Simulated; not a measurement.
# H₂BrO (doublet): wB97M-V, B2PLYP over a scan of the distance Br1–H2 along a hydrogen transfer, cc-pVDZ

Aim: run H₂BrO (doublet) with these functionals over a scan of the distance Br1–H2 along a hydrogen transfer, and hold them against the top wave-function level at the same points.

The runs use an electronic-structure code, Gaussian basis; cc-pVDZ, all electrons in the functionals, frozen cores in the correlation of double hybrids and RPA.

Plan: wB97M-V, B2PLYP, at 1.321 Å; 1.421 Å; 1.473 Å; 1.526 Å; 1.578 Å; 1.631 Å; 1.684 Å; 1.736 Å; 1.789 Å.

9 further runs of the same task are left out: 2 for a mislabelled method, 2 for a known fault of the program, 3 that didn't finish, 2 set aside as unsound or not needed.

### 1 The geometry

The geometry derives from fragments relaxed apart (PBE0/def2-TZVP) and kept rigid, so it is no stationary point. A hydrogen atom is moved between rigid fragments. No spin-orbit coupling is included. The filled d shell of Br may be among the frozen orbitals whatever the setting's name suggests; the logs give the count.

4 atoms, charge 0, spin multiplicity 2.

Atoms are counted from 1 here; the program's logs count them from 0.

Bond lengths: Br1–H2 1.421 Å, O3–H4 0.973 Å.

Coordinates:

```
Br   -1.8076    0.2350    0.0000
H    -0.3870    0.2350    0.0000
O     0.9714    0.2350    0.0000
H     1.2232   -0.7050    0.0000
```

No dispersion term is added; wB97M-V holds VV10 nonlocal correlation.

The geometry shown and the zero of energy belong to the point 1.421 Å. The yardstick, UCCSDT(Q), and other wave-function levels (R restricted, U unrestricted, valence and pair active spaces) come from earlier runs.

### 2 wB97M-V, 1.321 Å

File in.yaml:

```yaml
crystal:
  periodic: [false, false, false]
  atoms:
    - {symbol: Br, position_ang: [-1.782715, 0.234988, 0.000000]}
    - {symbol: H, position_ang: [-0.461715, 0.234988, 0.000000]}
    - {symbol: O, position_ang: [0.996285, 0.234988, 0.000000]}
    - {symbol: H, position_ang: [1.248144, -0.704963, 0.000000]}
basis:
  gaussian: {orbitals: cc-pVDZ}
magnetization: {spin_polarized: true, initial_magnetization: 1}
hamiltonian: {xc: {name: wB97M-V}}
output: {orbitals: {seedname: orbitals}}
```

The run is started by

```bash
> dft run in.yaml --threads 1 --pin off --events-out ev --progress --plain --max-ram 2393MiB
```

Log (excerpt; [...] marks lines left out):

```text
Functional definition: wB97M-V
  name "wB97M-V"
  cite "Mardirossian & Head-Gordon, J. Chem. Phys. 144, 214110 (2016) doi:10.1063/1.4952647"
  cite "Becke, J. Chem. Phys. 107, 8554 (1997) doi:10.1063/1.475007"
  cite "Vydrov & Van Voorhis, J. Chem. Phys. 133, 244103 (2010) doi:10.1063/1.3521275"
  # Of w^i u^j: cxij and so on, Table III.
[...]
  gx(w, u) = 1 - cx + cx01*u + cx10*w
  gss(w, u) = css00 + css04*u^4 + css10*w + css20*w^2 + css43*w^4*u^3
  gos(w, u) = cos00 + cos10*w + (cos20 + cos21*u)*w^2 + (cos60 + cos61*u)*w^6
[...]
      + integral(e_c_pw_mod_opposite_spin*gos(b97_w_opposite, b97_u_opposite)) + vv10(b, c)
531 factors; integrals over basis functions are off by at most 1.5e-3 eV
115 factors; integrals over basis functions are off by at most 7.0e-6 eV
[...]
mean field -72117.62190615 eV, -2650.2737219712 hartree, gradient 1.1e-6 eV, S^2 0.754090; 2 other end points of the search recorded, 0 dependent functions left out
reference -72117.62193055 eV, -2650.2737228679 hartree; 23, 22 occupied and 28, 29 virtual orbitals, 531 factors
Total energy: -72117.62193055 eV, -2650.2737228679 hartree
```

Wall time 24 s (1 thread of AMD EPYC 7R43, shared host).

From the report: ⟨S²⟩ of the determinant 0.754 (pure doublet: 0.75).

### 3 wB97M-V, 1.421 Å

File in.yaml:

```yaml
crystal:
  periodic: [false, false, false]
  atoms:
    - {symbol: Br, position_ang: [-1.807615, 0.234988, 0.000000]}
    - {symbol: H, position_ang: [-0.387015, 0.234988, 0.000000]}
    - {symbol: O, position_ang: [0.971385, 0.234988, 0.000000]}
    - {symbol: H, position_ang: [1.223244, -0.704963, 0.000000]}
basis:
  gaussian: {orbitals: cc-pVDZ}
magnetization: {spin_polarized: true, initial_magnetization: 1}
hamiltonian: {xc: {name: wB97M-V}}
output: {forces: true, orbitals: {seedname: orbitals}}
```

Same command.

Log (excerpt; [...] marks lines left out):

```text
Functional definition: wB97M-V
  name "wB97M-V"
  cite "Mardirossian & Head-Gordon, J. Chem. Phys. 144, 214110 (2016) doi:10.1063/1.4952647"
  cite "Becke, J. Chem. Phys. 107, 8554 (1997) doi:10.1063/1.475007"
  cite "Vydrov & Van Voorhis, J. Chem. Phys. 133, 244103 (2010) doi:10.1063/1.3521275"
  # Of w^i u^j: cxij and so on, Table III.
[...]
  gx(w, u) = 1 - cx + cx01*u + cx10*w
  gss(w, u) = css00 + css04*u^4 + css10*w + css20*w^2 + css43*w^4*u^3
  gos(w, u) = cos00 + cos10*w + (cos20 + cos21*u)*w^2 + (cos60 + cos61*u)*w^6
[...]
      + integral(e_c_pw_mod_opposite_spin*gos(b97_w_opposite, b97_u_opposite)) + vv10(b, c)
533 factors; integrals over basis functions are off by at most 1.5e-3 eV
115 factors; integrals over basis functions are off by at most 6.9e-6 eV
[...]
mean field -72117.90953670 eV, -2650.2842921991 hartree, gradient 6.6e-6 eV, S^2 0.756986; 2 other end points of the search recorded, 0 dependent functions left out
[...]
reference -72117.90956116 eV, -2650.2842930977 hartree; 23, 22 occupied and 28, 29 virtual orbitals, 533 factors
Total energy: -72117.90956116 eV, -2650.2842930977 hartree
Atom 0 at    -1.807615     0.234988     0.000000 Å, force    -2.228328    -0.173997    -0.000000 eV/Å
Atom 1 at    -0.387015     0.234988     0.000000 Å, force     1.993641     0.312674    -0.000000 eV/Å
Atom 2 at     0.971385     0.234988     0.000000 Å, force     0.207039     0.197983    -0.000000 eV/Å
Atom 3 at     1.223244    -0.704963     0.000000 Å, force     0.027648    -0.336659     0.000000 eV/Å
Dipole moment:     0.307509    -0.317513    -0.000000 e Å
```

Run time: 23 s. Hardware: 1 thread of AMD EPYC 7R43, shared host.

From the report: ⟨S²⟩ of the determinant 0.757 (pure doublet: 0.75).

### 4 wB97M-V, 1.473 Å

File in.yaml:

```yaml
crystal:
  periodic: [false, false, false]
  atoms:
    - {symbol: Br, position_ang: [-1.820715, 0.234988, 0.000000]}
    - {symbol: H, position_ang: [-0.347715, 0.234988, 0.000000]}
    - {symbol: O, position_ang: [0.958285, 0.234988, 0.000000]}
    - {symbol: H, position_ang: [1.210144, -0.704963, 0.000000]}
basis:
  gaussian: {orbitals: cc-pVDZ}
magnetization: {spin_polarized: true, initial_magnetization: 1}
hamiltonian: {xc: {name: wB97M-V}}
output: {orbitals: {seedname: orbitals}}
```

Same command.

Log (excerpt; [...] marks lines left out):

```text
Functional definition: wB97M-V
  name "wB97M-V"
  cite "Mardirossian & Head-Gordon, J. Chem. Phys. 144, 214110 (2016) doi:10.1063/1.4952647"
  cite "Becke, J. Chem. Phys. 107, 8554 (1997) doi:10.1063/1.475007"
  cite "Vydrov & Van Voorhis, J. Chem. Phys. 133, 244103 (2010) doi:10.1063/1.3521275"
  # Of w^i u^j: cxij and so on, Table III.
[...]
  gx(w, u) = 1 - cx + cx01*u + cx10*w
  gss(w, u) = css00 + css04*u^4 + css10*w + css20*w^2 + css43*w^4*u^3
  gos(w, u) = cos00 + cos10*w + (cos20 + cos21*u)*w^2 + (cos60 + cos61*u)*w^6
[...]
      + integral(e_c_pw_mod_opposite_spin*gos(b97_w_opposite, b97_u_opposite)) + vv10(b, c)
531 factors; integrals over basis functions are off by at most 1.5e-3 eV
115 factors; integrals over basis functions are off by at most 7.0e-6 eV
[...]
mean field -72118.00495596 eV, -2650.2877987919 hartree, gradient 8.0e-6 eV, S^2 0.758985; 5 other end points of the search recorded, 0 dependent functions left out
reference -72118.00498044 eV, -2650.2877996916 hartree; 23, 22 occupied and 28, 29 virtual orbitals, 531 factors
Total energy: -72118.00498044 eV, -2650.2877996916 hartree
```

Run time: 20 s. Hardware: 1 thread of AMD EPYC 7R43, shared host.

From the report: ⟨S²⟩ of the determinant 0.759 (pure doublet: 0.75).

From 1.421 Å: -2.2 kcal/mol.

### 5 wB97M-V, 1.526 Å

File in.yaml:

```yaml
crystal:
  periodic: [false, false, false]
  atoms:
    - {symbol: Br, position_ang: [-1.833965, 0.234988, 0.000000]}
    - {symbol: H, position_ang: [-0.307965, 0.234988, 0.000000]}
    - {symbol: O, position_ang: [0.945035, 0.234988, 0.000000]}
    - {symbol: H, position_ang: [1.196894, -0.704963, 0.000000]}
basis:
  gaussian: {orbitals: cc-pVDZ}
magnetization: {spin_polarized: true, initial_magnetization: 1}
hamiltonian: {xc: {name: wB97M-V}}
output: {orbitals: {seedname: orbitals}}
```

Launched as before.

Log (excerpt; [...] marks lines left out):

```text
Functional definition: wB97M-V
  name "wB97M-V"
  cite "Mardirossian & Head-Gordon, J. Chem. Phys. 144, 214110 (2016) doi:10.1063/1.4952647"
  cite "Becke, J. Chem. Phys. 107, 8554 (1997) doi:10.1063/1.475007"
  cite "Vydrov & Van Voorhis, J. Chem. Phys. 133, 244103 (2010) doi:10.1063/1.3521275"
  # Of w^i u^j: cxij and so on, Table III.
[...]
  gx(w, u) = 1 - cx + cx01*u + cx10*w
  gss(w, u) = css00 + css04*u^4 + css10*w + css20*w^2 + css43*w^4*u^3
  gos(w, u) = cos00 + cos10*w + (cos20 + cos21*u)*w^2 + (cos60 + cos61*u)*w^6
[...]
      + integral(e_c_pw_mod_opposite_spin*gos(b97_w_opposite, b97_u_opposite)) + vv10(b, c)
532 factors; integrals over basis functions are off by at most 1.6e-3 eV
115 factors; integrals over basis functions are off by at most 6.8e-6 eV
[...]
mean field -72118.10120013 eV, -2650.2913356999 hartree, gradient 9.6e-6 eV, S^2 0.760599; 5 other end points of the search recorded, 0 dependent functions left out
reference -72118.10122464 eV, -2650.2913366007 hartree; 23, 22 occupied and 28, 29 virtual orbitals, 532 factors
Total energy: -72118.10122464 eV, -2650.2913366007 hartree
```

Wall time 16 s (1 thread of AMD EPYC 7R43, shared host).

From the report: ⟨S²⟩ of the determinant 0.761 (pure doublet: 0.75).

From 1.421 Å: -4.4 kcal/mol.

### 6 wB97M-V, 1.578 Å

File in.yaml:

```yaml
crystal:
  periodic: [false, false, false]
  atoms:
    - {symbol: Br, position_ang: [-1.846965, 0.234988, 0.000000]}
    - {symbol: H, position_ang: [-0.268965, 0.234988, 0.000000]}
    - {symbol: O, position_ang: [0.932035, 0.234988, 0.000000]}
    - {symbol: H, position_ang: [1.183894, -0.704963, 0.000000]}
basis:
  gaussian: {orbitals: cc-pVDZ}
magnetization: {spin_polarized: true, initial_magnetization: 1}
hamiltonian: {xc: {name: wB97M-V}}
output: {forces: true, orbitals: {seedname: orbitals}}
```

Same command.

Log (excerpt; [...] marks lines left out):

```text
Functional definition: wB97M-V
  name "wB97M-V"
  cite "Mardirossian & Head-Gordon, J. Chem. Phys. 144, 214110 (2016) doi:10.1063/1.4952647"
  cite "Becke, J. Chem. Phys. 107, 8554 (1997) doi:10.1063/1.475007"
  cite "Vydrov & Van Voorhis, J. Chem. Phys. 133, 244103 (2010) doi:10.1063/1.3521275"
  # Of w^i u^j: cxij and so on, Table III.
[...]
  gx(w, u) = 1 - cx + cx01*u + cx10*w
  gss(w, u) = css00 + css04*u^4 + css10*w + css20*w^2 + css43*w^4*u^3
  gos(w, u) = cos00 + cos10*w + (cos20 + cos21*u)*w^2 + (cos60 + cos61*u)*w^6
[...]
      + integral(e_c_pw_mod_opposite_spin*gos(b97_w_opposite, b97_u_opposite)) + vv10(b, c)
533 factors; integrals over basis functions are off by at most 1.4e-3 eV
115 factors; integrals over basis functions are off by at most 6.4e-6 eV
[...]
mean field -72118.21454477 eV, -2650.2955010386 hartree, gradient 1.0e-6 eV, S^2 0.760952; 5 other end points of the search recorded, 0 dependent functions left out
[...]
reference -72118.21456930 eV, -2650.2955019403 hartree; 23, 22 occupied and 28, 29 virtual orbitals, 533 factors
Total energy: -72118.21456930 eV, -2650.2955019403 hartree
Atom 0 at    -1.846965     0.234988     0.000000 Å, force    -1.007447    -0.170231    -0.000000 eV/Å
Atom 1 at    -0.268965     0.234988     0.000000 Å, force     2.421266     0.214378    -0.000000 eV/Å
Atom 2 at     0.932035     0.234988     0.000000 Å, force    -1.236304     0.149411     0.000000 eV/Å
Atom 3 at     1.183894    -0.704963     0.000000 Å, force    -0.177515    -0.193558     0.000000 eV/Å
Dipole moment:     0.150468    -0.313518    -0.000000 e Å
```

Wall time 21 s (1 thread of AMD EPYC 7R43, shared host).

From the report: ⟨S²⟩ of the determinant 0.761 (pure doublet: 0.75).

From 1.421 Å: -7.0 kcal/mol.

### 7 wB97M-V, 1.631 Å

File in.yaml:

```yaml
crystal:
  periodic: [false, false, false]
  atoms:
    - {symbol: Br, position_ang: [-1.860215, 0.234988, 0.000000]}
    - {symbol: H, position_ang: [-0.229215, 0.234988, 0.000000]}
    - {symbol: O, position_ang: [0.918785, 0.234988, 0.000000]}
    - {symbol: H, position_ang: [1.170644, -0.704963, 0.000000]}
basis:
  gaussian: {orbitals: cc-pVDZ}
magnetization: {spin_polarized: true, initial_magnetization: 1}
hamiltonian: {xc: {name: wB97M-V}}
output: {orbitals: {seedname: orbitals}}
```

The command is unchanged.

Log (excerpt; [...] marks lines left out):

```text
Functional definition: wB97M-V
  name "wB97M-V"
  cite "Mardirossian & Head-Gordon, J. Chem. Phys. 144, 214110 (2016) doi:10.1063/1.4952647"
  cite "Becke, J. Chem. Phys. 107, 8554 (1997) doi:10.1063/1.475007"
  cite "Vydrov & Van Voorhis, J. Chem. Phys. 133, 244103 (2010) doi:10.1063/1.3521275"
  # Of w^i u^j: cxij and so on, Table III.
[...]
  gx(w, u) = 1 - cx + cx01*u + cx10*w
  gss(w, u) = css00 + css04*u^4 + css10*w + css20*w^2 + css43*w^4*u^3
  gos(w, u) = cos00 + cos10*w + (cos20 + cos21*u)*w^2 + (cos60 + cos61*u)*w^6
[...]
      + integral(e_c_pw_mod_opposite_spin*gos(b97_w_opposite, b97_u_opposite)) + vv10(b, c)
533 factors; integrals over basis functions are off by at most 1.4e-3 eV
115 factors; integrals over basis functions are off by at most 6.4e-6 eV
[...]
mean field -72118.35517994 eV, -2650.3006692858 hartree, gradient 2.0e-5 eV, S^2 0.759773; 5 other end points of the search recorded, 0 dependent functions left out
reference -72118.35520449 eV, -2650.3006701882 hartree; 23, 22 occupied and 28, 29 virtual orbitals, 533 factors
Total energy: -72118.35520449 eV, -2650.3006701882 hartree
```

It took 20 s on 1 thread of AMD EPYC 7R43, shared host.

From the report: ⟨S²⟩ of the determinant 0.760 (pure doublet: 0.75).

From 1.421 Å: -10.3 kcal/mol.

### 8 wB97M-V, 1.684 Å

File in.yaml:

```yaml
crystal:
  periodic: [false, false, false]
  atoms:
    - {symbol: Br, position_ang: [-1.873465, 0.234988, 0.000000]}
    - {symbol: H, position_ang: [-0.189465, 0.234988, 0.000000]}
    - {symbol: O, position_ang: [0.905535, 0.234988, 0.000000]}
    - {symbol: H, position_ang: [1.157394, -0.704963, 0.000000]}
basis:
  gaussian: {orbitals: cc-pVDZ}
magnetization: {spin_polarized: true, initial_magnetization: 1}
hamiltonian: {xc: {name: wB97M-V}}
output: {forces: true, orbitals: {seedname: orbitals}}
```

The command is unchanged.

Log (excerpt; [...] marks lines left out):

```text
Functional definition: wB97M-V
  name "wB97M-V"
  cite "Mardirossian & Head-Gordon, J. Chem. Phys. 144, 214110 (2016) doi:10.1063/1.4952647"
  cite "Becke, J. Chem. Phys. 107, 8554 (1997) doi:10.1063/1.475007"
  cite "Vydrov & Van Voorhis, J. Chem. Phys. 133, 244103 (2010) doi:10.1063/1.3521275"
  # Of w^i u^j: cxij and so on, Table III.
[...]
  gx(w, u) = 1 - cx + cx01*u + cx10*w
  gss(w, u) = css00 + css04*u^4 + css10*w + css20*w^2 + css43*w^4*u^3
  gos(w, u) = cos00 + cos10*w + (cos20 + cos21*u)*w^2 + (cos60 + cos61*u)*w^6
[...]
      + integral(e_c_pw_mod_opposite_spin*gos(b97_w_opposite, b97_u_opposite)) + vv10(b, c)
533 factors; integrals over basis functions are off by at most 1.4e-3 eV
115 factors; integrals over basis functions are off by at most 6.4e-6 eV
[...]
mean field -72118.51047839 eV, -2650.3063763988 hartree, gradient 1.1e-5 eV, S^2 0.757660; 5 other end points of the search recorded, 0 dependent functions left out
[...]
reference -72118.51050296 eV, -2650.3063773018 hartree; 23, 22 occupied and 28, 29 virtual orbitals, 533 factors
Total energy: -72118.51050296 eV, -2650.3063773018 hartree
Atom 0 at    -1.873465     0.234988     0.000000 Å, force    -1.205805    -0.145669    -0.000000 eV/Å
Atom 1 at    -0.189465     0.234988     0.000000 Å, force     2.925375     0.136264    -0.000000 eV/Å
Atom 2 at     0.905535     0.234988     0.000000 Å, force    -1.456074     0.040899     0.000000 eV/Å
Atom 3 at     1.157394    -0.704963     0.000000 Å, force    -0.263497    -0.031494    -0.000000 eV/Å
Dipole moment:     0.013705    -0.311383     0.000000 e Å
```

Run time: 21 s. Hardware: 1 thread of AMD EPYC 7R43, shared host.

From the report: ⟨S²⟩ of the determinant 0.758 (pure doublet: 0.75).

From 1.421 Å: -13.9 kcal/mol.

### 9 wB97M-V, 1.736 Å

File in.yaml:

```yaml
crystal:
  periodic: [false, false, false]
  atoms:
    - {symbol: Br, position_ang: [-1.886465, 0.234988, 0.000000]}
    - {symbol: H, position_ang: [-0.150465, 0.234988, 0.000000]}
    - {symbol: O, position_ang: [0.892535, 0.234988, 0.000000]}
    - {symbol: H, position_ang: [1.144394, -0.704963, 0.000000]}
basis:
  gaussian: {orbitals: cc-pVDZ}
magnetization: {spin_polarized: true, initial_magnetization: 1}
hamiltonian: {xc: {name: wB97M-V}}
output: {forces: true, orbitals: {seedname: orbitals}}
```

The command is unchanged.

Log (excerpt; [...] marks lines left out):

```text
Functional definition: wB97M-V
  name "wB97M-V"
  cite "Mardirossian & Head-Gordon, J. Chem. Phys. 144, 214110 (2016) doi:10.1063/1.4952647"
  cite "Becke, J. Chem. Phys. 107, 8554 (1997) doi:10.1063/1.475007"
  cite "Vydrov & Van Voorhis, J. Chem. Phys. 133, 244103 (2010) doi:10.1063/1.3521275"
  # Of w^i u^j: cxij and so on, Table III.
[...]
  gx(w, u) = 1 - cx + cx01*u + cx10*w
  gss(w, u) = css00 + css04*u^4 + css10*w + css20*w^2 + css43*w^4*u^3
  gos(w, u) = cos00 + cos10*w + (cos20 + cos21*u)*w^2 + (cos60 + cos61*u)*w^6
[...]
      + integral(e_c_pw_mod_opposite_spin*gos(b97_w_opposite, b97_u_opposite)) + vv10(b, c)
531 factors; integrals over basis functions are off by at most 1.4e-3 eV
115 factors; integrals over basis functions are off by at most 7.3e-6 eV
[...]
mean field -72118.65192413 eV, -2650.3115744339 hartree, gradient 5.5e-7 eV, S^2 0.755568; 5 other end points of the search recorded, 0 dependent functions left out
[...]
reference -72118.65194872 eV, -2650.3115753373 hartree; 23, 22 occupied and 28, 29 virtual orbitals, 531 factors
Total energy: -72118.65194872 eV, -2650.3115753373 hartree
Atom 0 at    -1.886465     0.234988     0.000000 Å, force    -1.307105    -0.130774    -0.000000 eV/Å
Atom 1 at    -0.150465     0.234988     0.000000 Å, force     2.398147     0.120710    -0.000000 eV/Å
Atom 2 at     0.892535     0.234988     0.000000 Å, force    -0.824070    -0.043221     0.000000 eV/Å
Atom 3 at     1.144394    -0.704963     0.000000 Å, force    -0.266972     0.053285     0.000000 eV/Å
Dipole moment:    -0.039590    -0.311225     0.000000 e Å
```

Wall time 25 s (1 thread of AMD EPYC 7R43, shared host).

From the report: ⟨S²⟩ of the determinant 0.756 (pure doublet: 0.75).

From 1.421 Å: -17.1 kcal/mol.

### 10 wB97M-V, 1.789 Å

File in.yaml:

```yaml
crystal:
  periodic: [false, false, false]
  atoms:
    - {symbol: Br, position_ang: [-1.899715, 0.234988, 0.000000]}
    - {symbol: H, position_ang: [-0.110715, 0.234988, 0.000000]}
    - {symbol: O, position_ang: [0.879285, 0.234988, 0.000000]}
    - {symbol: H, position_ang: [1.131144, -0.704963, 0.000000]}
basis:
  gaussian: {orbitals: cc-pVDZ}
magnetization: {spin_polarized: true, initial_magnetization: 1}
hamiltonian: {xc: {name: wB97M-V}}
output: {forces: true, orbitals: {seedname: orbitals}}
```

Launched as before.

Log (excerpt; [...] marks lines left out):

```text
Functional definition: wB97M-V
  name "wB97M-V"
  cite "Mardirossian & Head-Gordon, J. Chem. Phys. 144, 214110 (2016) doi:10.1063/1.4952647"
  cite "Becke, J. Chem. Phys. 107, 8554 (1997) doi:10.1063/1.475007"
  cite "Vydrov & Van Voorhis, J. Chem. Phys. 133, 244103 (2010) doi:10.1063/1.3521275"
  # Of w^i u^j: cxij and so on, Table III.
[...]
  gx(w, u) = 1 - cx + cx01*u + cx10*w
  gss(w, u) = css00 + css04*u^4 + css10*w + css20*w^2 + css43*w^4*u^3
  gos(w, u) = cos00 + cos10*w + (cos20 + cos21*u)*w^2 + (cos60 + cos61*u)*w^6
[...]
      + integral(e_c_pw_mod_opposite_spin*gos(b97_w_opposite, b97_u_opposite)) + vv10(b, c)
531 factors; integrals over basis functions are off by at most 1.4e-3 eV
115 factors; integrals over basis functions are off by at most 6.9e-6 eV
[...]
mean field -72118.74712366 eV, -2650.3150729520 hartree, gradient 2.0e-6 eV, S^2 0.753928; 5 other end points of the search recorded, 0 dependent functions left out
[...]
reference -72118.74714825 eV, -2650.3150738558 hartree; 23, 22 occupied and 28, 29 virtual orbitals, 531 factors
Total energy: -72118.74714825 eV, -2650.3150738558 hartree
Atom 0 at    -1.899715     0.234988     0.000000 Å, force    -1.356655    -0.115425     0.000000 eV/Å
Atom 1 at    -0.110715     0.234988     0.000000 Å, force     1.038645     0.124558    -0.000000 eV/Å
Atom 2 at     0.879285     0.234988     0.000000 Å, force     0.564945    -0.146719     0.000000 eV/Å
Atom 3 at     1.131144    -0.704963     0.000000 Å, force    -0.246935     0.137587     0.000000 eV/Å
Dipole moment:    -0.081357    -0.311846     0.000000 e Å
```

Wall time 26 s (1 thread of AMD EPYC 7R43, shared host).

From the report: ⟨S²⟩ of the determinant 0.754 (pure doublet: 0.75).

From 1.421 Å: -19.3 kcal/mol.

### 11 B2PLYP, 1.321 Å

File in.yaml:

```yaml
crystal:
  periodic: [false, false, false]
  atoms:
    - {symbol: Br, position_ang: [-1.782715, 0.234988, 0.000000]}
    - {symbol: H, position_ang: [-0.461715, 0.234988, 0.000000]}
    - {symbol: O, position_ang: [0.996285, 0.234988, 0.000000]}
    - {symbol: H, position_ang: [1.248144, -0.704963, 0.000000]}
basis:
  gaussian: {orbitals: cc-pVDZ}
magnetization: {spin_polarized: true, initial_magnetization: 1}
hamiltonian: {xc: {name: B2PLYP}}
correlation: {electrons: outside_noble_gas}
```

The command is unchanged.

Log (excerpt; [...] marks lines left out):

```text
Functional definition: B2PLYP
  name "B2PLYP"
  cite "Grimme, J. Chem. Phys. 124, 034108 (2006) doi:10.1063/1.2148954"
  cite "Becke, Phys. Rev. A 38, 3098 (1988) doi:10.1103/PhysRevA.38.3098"
  cite "Lee, Yang & Parr, Phys. Rev. B 37, 785 (1988) doi:10.1103/PhysRevB.37.785"
[...]
531 factors; integrals over basis functions are off by at most 1.5e-3 eV
[...]
mean field -72106.27743732 eV, -2649.8568204314 hartree, gradient 1.1e-6 eV, S^2 0.756597; 5 other end points of the search recorded, 0 dependent functions left out
15 core orbitals not correlated: weight in the atoms' cores, before any rotation towards them, 1.000 or more for the frozen orbitals, at most 0.000 for the correlated occupied ones
reference -72106.27753365 eV, -2649.8568239712 hartree; 8, 7 occupied and 28, 29 virtual orbitals, 531 factors
second order -9.40143832 eV of doubles, -0.00000000 eV of singles
Total energy: -72108.81592199 eV, -2649.9501080224 hartree
```

It took 10 s on 1 thread of AMD EPYC 7R43, shared host.

From the report: ⟨S²⟩ of the determinant 0.757 (pure doublet: 0.75).

(Continued in part 2 of 2.)
